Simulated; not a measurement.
# AlGaH (quartet): one geometry, many settings at distance Ga2–H3 = 1.946 Å

Aim: run AlGaH (quartet) at one geometry under a spread of methods and options, and see what each costs and gives.

Method: the settings change from run to run; program: unnamed code, Gaussian basis.

23 further runs of the same task are left out: 2 for a known fault of the program, 17 that didn't finish, 4 set aside as unsound or not needed.

**1. The geometry**

The geometry derives from a PBE0/def2-TZVP stationary point (not a proven minimum). One bond is set to the value named and the two fragments are kept rigid. No spin-orbit coupling is included. The filled d shell of Ga may be among the frozen orbitals whatever the setting's name suggests; the logs give the count.

3 atoms, charge 0, spin multiplicity 4.

Atoms are counted from 1 here; the program's logs count them from 0.

Bond lengths: Al1–Ga2 2.308 Å, Ga2–H3 1.946 Å. Angles: Al1–Ga2–H3 180.0°.

**2. NEVPT4(SD)(3,4)/6-31G**

The input, in.yaml:

```yaml
crystal:
  periodic: [false, false, false]
  atoms:
    - {symbol: Al, position_ang: [0.000000, 0.000000, 2.187600]}
    - {symbol: Ga, position_ang: [0.000000, 0.000000, -0.120800]}
    - {symbol: H, position_ang: [0.000000, 0.000000, -2.066800]}
basis:
  gaussian: {orbitals: 6-31G}
magnetization: {spin_polarized: false, initial_magnetization: 3}
correlation: {method: fic_nevpt4_sd, electrons: outside_noble_gas, active_space: {window: {electrons: 3, orbitals: 4}}}
```

Run with:

```console
$ dft run in.yaml --threads 1 --pin off --events-out ev --progress --plain --max-ram 2393MiB
```

Standard output:

```text
Functional definition: HF
  name "HF"
  cite "Fock, Z. Phys. 61, 126 (1930) doi:10.1007/BF01340294"
  parent pbe
  exchange = exact_x
  correlation = 0
420 factors; integrals over basis functions are off by at most 1.7e-4 eV
mean field evaluation 1: about -58919.7633 eV, gradient 5.5e0 eV
mean field evaluation 2: about -58919.7838 eV, gradient 5.6e0 eV
mean field evaluation 4: about -58920.5088 eV, gradient 2.1e0 eV
mean field evaluation 8: about -58920.8058 eV, gradient 5.6e-1 eV
mean field evaluation 16: about -58920.8202 eV, gradient 3.7e-5 eV
mean field evaluation 32: about -58920.8200 eV, gradient 9.4e-2 eV
mean field -58920.82015449 eV, -2165.3002027111 hartree, gradient 1.2e-6 eV, S^2 3.750000; 3 other end points of the search recorded, 0 dependent functions left out
reference -58920.82015449 eV, -2165.3002027111 hartree; 24, 21 occupied and 20, 23 virtual orbitals, 420 factors
state -58920.82015449 eV, -2165.3002027111 hartree
state -58920.82015449 eV, -2165.3002027111 hartree; corrected -58922.80188732 eV, -2165.3730300496 hartree
WARN: 1 active orbitals are nearly empty or full. The corrections depend on them more than the energy does, and are more stable in an active space without them
Total energy: -58922.80188732 eV, -2165.3730300496 hartree
```

Run time: 2.9 s. Hardware: 1 thread of Arm Neoverse V2, shared host.

From the report: 2 determinants; active occupations 1.00, 1.00, 1.00, 0.00. The report marks this result as in doubt.

**3. BCCD(T) on ROHF/STO-3G**

The input, in.yaml:

```yaml
crystal:
  periodic: [false, false, false]
  atoms:
    - {symbol: Al, position_ang: [0.000000, 0.000000, 2.187600]}
    - {symbol: Ga, position_ang: [0.000000, 0.000000, -0.120800]}
    - {symbol: H, position_ang: [0.000000, 0.000000, -2.066800]}
basis:
  gaussian: {orbitals: STO-3G}
magnetization: {spin_polarized: false, initial_magnetization: 3}
correlation: {method: bccd_t, electrons: outside_noble_gas}
```

The command is unchanged.

Standard output:

```text
Functional definition: HF
  name "HF"
  cite "Fock, Z. Phys. 61, 126 (1930) doi:10.1007/BF01340294"
  parent pbe
  exchange = exact_x
  correlation = 0
274 factors; integrals over basis functions are off by at most 1.1e-4 eV
mean field evaluation 1: about -58238.0632 eV, gradient 1.4e1 eV
mean field evaluation 2: about -58238.0706 eV, gradient 1.4e1 eV
mean field evaluation 4: about -58242.8944 eV, gradient 1.1e1 eV
mean field evaluation 8: about -58245.7388 eV, gradient 3.6e0 eV
mean field evaluation 16: about -58246.1248 eV, gradient 2.7e-2 eV
mean field evaluation 32: about -58241.4482 eV, gradient 1.5e1 eV
mean field evaluation 64: about -58246.0171 eV, gradient 1.9e-6 eV
mean field evaluation 96: about -58245.9164 eV, gradient 7.2e-4 eV
mean field evaluation 128: about -58246.0171 eV, gradient 9.9e-6 eV
mean field evaluation 160: about -58243.5948 eV, gradient 5.1e-3 eV
mean field evaluation 192: about -58243.2601 eV, gradient 4.4e-1 eV
mean field evaluation 224: about -58246.0171 eV, gradient 1.9e-2 eV
mean field evaluation 256: about -58242.3224 eV, gradient 7.6e0 eV
mean field evaluation 288: about -58243.3610 eV, gradient 1.6e0 eV
mean field evaluation 320: about -58242.7119 eV, gradient 6.2e0 eV
mean field evaluation 352: about -58243.5948 eV, gradient 8.0e-4 eV
mean field evaluation 384: about -58243.3296 eV, gradient 3.1e-2 eV
mean field evaluation 416: about -58240.3128 eV, gradient 5.4e-1 eV
mean field evaluation 448: about -58239.0499 eV, gradient 6.4e-2 eV
mean field evaluation 480: about -58239.9867 eV, gradient 6.4e-1 eV
mean field evaluation 512: about -58243.5704 eV, gradient 9.6e-3 eV
mean field evaluation 544: about -58243.2404 eV, gradient 2.1e-1 eV
mean field evaluation 576: about -58243.5720 eV, gradient 3.2e-2 eV
mean field evaluation 608: about -58243.5691 eV, gradient 2.7e-1 eV
mean field evaluation 640: about -58243.4652 eV, gradient 3.4e-1 eV
mean field evaluation 672: about -58243.3296 eV, gradient 4.1e-4 eV
mean field -58246.12495581 eV, -2140.5056114844 hartree, gradient 1.3e-6 eV, S^2 3.750000; 18 other end points of the search recorded, 0 dependent functions left out
mean field evaluation 704: about -58246.3793 eV, gradient 2.3e-2 eV
mean field evaluation 736: about -58246.3708 eV, gradient 9.3e-1 eV
mean field evaluation 768: about -58246.0907 eV, gradient 2.1e0 eV
mean field evaluation 800: about -58246.2904 eV, gradient 1.2e-1 eV
determinant -58246.12495581 eV, -2140.5056114844 hartree, with singles and doubles -58247.34242174 eV, -2140.5503525322 hartree
determinant -58246.01707754 eV, -2140.5016470312 hartree, with singles and doubles -58247.23030533 eV, -2140.5462323300 hartree
determinant -58245.91644554 eV, -2140.4979488735 hartree, with singles and doubles -58247.14348550 eV, -2140.5430417603 hartree
determinant -58243.59484982 eV, -2140.4126318045 hartree, with singles and doubles -58245.43195090 eV, -2140.4801440238 hartree
determinant -58243.57038154 eV, -2140.4117326118 hartree, with singles and doubles -58245.50223794 eV, -2140.4827270248 hartree
determinant -58243.32956941 eV, -2140.4028829290 hartree, with singles and doubles -58245.23048211 eV, -2140.4727401823 hartree
determinant -58243.23231032 eV, -2140.3993087233 hartree, with singles and doubles -58245.10772125 eV, -2140.4682288040 hartree
determinant -58246.12495581 eV, -2140.5056114844 hartree, with singles and doubles -58247.34276164 eV, -2140.5503650234 hartree
determinant -58246.01707754 eV, -2140.5016470312 hartree, with singles and doubles -58247.23069852 eV, -2140.5462467796 hartree
determinant -58245.91644554 eV, -2140.4979488735 hartree, with singles and doubles -58247.14385681 eV, -2140.5430554057 hartree
19 core orbitals not correlated: weight in the atoms' cores, before any rotation towards them, 0.005 or more for the frozen orbitals, at most 0.005 for the correlated occupied ones
reference -58246.12495581 eV, -2140.5056114844 hartree; 5, 2 occupied and 4, 7 virtual orbitals, 274 factors
second order -0.67969868 eV of doubles, -0.08639941 eV of singles
cycle   1  -1.22048065 eV  change   -2.7e-3 eV  update   5.5e-3
cycle   2  -1.21565165 eV  change    4.8e-3 eV  update   2.7e-3
cycle   3  -1.21423289 eV  change    1.4e-3 eV  update   1.0e-3
cycle   4  -1.21426568 eV  change   -3.3e-5 eV  update   3.0e-4
cycle   5  -1.21423516 eV  change    3.1e-5 eV  update   7.4e-5
cycle   6  -1.21420453 eV  change    3.1e-5 eV  update   2.2e-5
cycle   7  -1.21419811 eV  change    6.4e-6 eV  update   7.1e-6
perturbative correction -0.01636086 eV, -0.0006012505 hartree
Total energy: -58247.35551478 eV, -2140.5508336925 hartree
```

It took 3.9 s on 1 thread of Arm Neoverse V2, shared host.

From the report: correlation -1.2306 eV; largest double amplitude 0.09.

**4. MRCISD+Q(5,8)/6-31G**

in.yaml: that of step 3 with these lines changed.

```diff
@@ -7,4 +7,5 @@
 basis:
-  gaussian: {orbitals: STO-3G}
+  gaussian: {orbitals: 6-31G}
 magnetization: {spin_polarized: false, initial_magnetization: 3}
-correlation: {method: bccd_t, electrons: outside_noble_gas}
+correlation: {method: fic_mrcisd_q, electrons: outside_noble_gas, active_space: {window: {electrons: 5, orbitals: 8}, states: [{multiplicity: 4, weights: [1, 1]}, {multiplicity: 6, weights: [1]}]}}
+scf: {lower_state_search: off}
```

Launched as before.

Standard output:

```text
Functional definition: HF
  name "HF"
  cite "Fock, Z. Phys. 61, 126 (1930) doi:10.1007/BF01340294"
  parent pbe
  exchange = exact_x
  correlation = 0
these checks for a lower state are left out or cut short: stability, starts, cluster_reference, orbital_swaps, neighbouring_geometries, increment
732 factors; integrals over basis functions are off by at most 1.2e-7 eV
mean field evaluation 1: about -58919.7463 eV, gradient 5.5e0 eV
mean field evaluation 2: about -58919.7800 eV, gradient 5.6e0 eV
mean field evaluation 4: about -58920.5078 eV, gradient 2.1e0 eV
mean field evaluation 8: about -58920.7845 eV, gradient 8.4e-1 eV
mean field evaluation 16: about -58920.8204 eV, gradient 1.9e-6 eV
mean field -58920.82036244 eV, -2165.3002103533 hartree, gradient 1.0e-6 eV, S^2 3.750000; 0 other end points of the search recorded, 0 dependent functions left out
reference -58920.82036244 eV, -2165.3002103533 hartree; 24, 21 occupied and 20, 23 virtual orbitals, 732 factors
state -58921.77850863 eV, -2165.3354215763 hartree
state -58919.36734615 eV, -2165.2468129892 hartree
contracted CI cycle   1: correlation 0.00000000 eV, 0.0000000000 hartree, residual 5.77e0 eV
contracted CI cycle   2: correlation -1.08893369 eV, -0.0400175748 hartree, residual 1.35e0 eV
contracted CI cycle   3: correlation -1.14309843 eV, -0.0420080927 hartree, residual 4.17e-1 eV
contracted CI cycle   4: correlation -1.14801332 eV, -0.0421887115 hartree, residual 1.62e-1 eV
contracted CI cycle   5: correlation -1.14870125 eV, -0.0422139923 hartree, residual 5.80e-2 eV
contracted CI cycle   6: correlation -1.14880638 eV, -0.0422178558 hartree, residual 2.40e-2 eV
contracted CI cycle   7: correlation -1.14882152 eV, -0.0422184122 hartree, residual 8.19e-3 eV
contracted CI cycle   8: correlation -1.14882311 eV, -0.0422184708 hartree, residual 2.52e-3 eV
contracted CI cycle   9: correlation -1.14882326 eV, -0.0422184762 hartree, residual 7.77e-4 eV
state -58921.77850863 eV, -2165.3354215763 hartree; corrected -58922.99139617 eV, -2165.3799943713 hartree
contracted CI cycle   1: correlation 0.00000000 eV, 0.0000000000 hartree, residual 5.57e0 eV
contracted CI cycle   2: correlation -0.99573070 eV, -0.0365924282 hartree, residual 1.38e0 eV
contracted CI cycle   3: correlation -1.04422636 eV, -0.0383746109 hartree, residual 4.40e-1 eV
contracted CI cycle   4: correlation -1.04907924 eV, -0.0385529510 hartree, residual 1.61e-1 eV
contracted CI cycle   5: correlation -1.04967552 eV, -0.0385748638 hartree, residual 5.02e-2 eV
contracted CI cycle   6: correlation -1.04974642 eV, -0.0385774692 hartree, residual 2.06e-2 eV
contracted CI cycle   7: correlation -1.04975702 eV, -0.0385778589 hartree, residual 6.94e-3 eV
contracted CI cycle   8: correlation -1.04975828 eV, -0.0385779051 hartree, residual 2.34e-3 eV
contracted CI cycle   9: correlation -1.04975840 eV, -0.0385779098 hartree, residual 7.63e-4 eV
contracted CI cycle   1: correlation 0.00000000 eV, 0.0000000000 hartree, residual 5.57e0 eV
contracted CI cycle   2: correlation -0.99573070 eV, -0.0365924282 hartree, residual 1.38e0 eV
contracted CI cycle   3: correlation -1.04422636 eV, -0.0383746109 hartree, residual 4.40e-1 eV
contracted CI cycle   4: correlation -1.04907924 eV, -0.0385529510 hartree, residual 1.61e-1 eV
contracted CI cycle   5: correlation -1.04967552 eV, -0.0385748638 hartree, residual 5.02e-2 eV
contracted CI cycle   6: correlation -1.04974642 eV, -0.0385774692 hartree, residual 2.06e-2 eV
contracted CI cycle   7: correlation -1.04975702 eV, -0.0385778589 hartree, residual 6.94e-3 eV
contracted CI cycle   8: correlation -1.04975828 eV, -0.0385779051 hartree, residual 2.34e-3 eV
contracted CI cycle   9: correlation -1.04975840 eV, -0.0385779098 hartree, residual 7.63e-4 eV
state -58919.36734615 eV, -2165.2468129892 hartree; corrected -58920.46994513 eV, -2165.2873327545 hartree
state -58916.96597835 eV, -2165.1585643505 hartree
contracted CI cycle   1: correlation 0.00000000 eV, 0.0000000000 hartree, residual 5.66e0 eV
contracted CI cycle   2: correlation -1.21138085 eV, -0.0445174250 hartree, residual 1.51e0 eV
contracted CI cycle   3: correlation -1.29604284 eV, -0.0476286958 hartree, residual 5.88e-1 eV
contracted CI cycle   4: correlation -1.30865055 eV, -0.0480920206 hartree, residual 2.62e-1 eV
contracted CI cycle   5: correlation -1.31088939 eV, -0.0481742964 hartree, residual 1.11e-1 eV
contracted CI cycle   6: correlation -1.31135988 eV, -0.0481915868 hartree, residual 5.66e-2 eV
contracted CI cycle   7: correlation -1.31145753 eV, -0.0481951753 hartree, residual 2.37e-2 eV
contracted CI cycle   8: correlation -1.31147675 eV, -0.0481958815 hartree, residual 1.02e-2 eV
contracted CI cycle   9: correlation -1.31148060 eV, -0.0481960230 hartree, residual 4.74e-3 eV
contracted CI cycle  10: correlation -1.31148120 eV, -0.0481960453 hartree, residual 1.81e-3 eV
contracted CI cycle  11: correlation -1.31148130 eV, -0.0481960486 hartree, residual 5.78e-4 eV
state -58916.96597835 eV, -2165.1585643505 hartree; corrected -58918.39870842 eV, -2165.2112162095 hartree
Total energy: -58920.62001657 eV, -2165.2928477784 hartree
Checks for a lower state left out: stability, starts, cluster_reference, orbital_swaps, neighbouring_geometries, increment
```

Run time: 4.7 s. Hardware: 1 thread of Arm Neoverse V2, shared host.

From the report: 160 determinants; active occupations (of the averaged states) 1.61, 1.00, 0.81, 0.81, 0.38, 0.19, 0.19, 0.01.

[end of part 1 of 2]
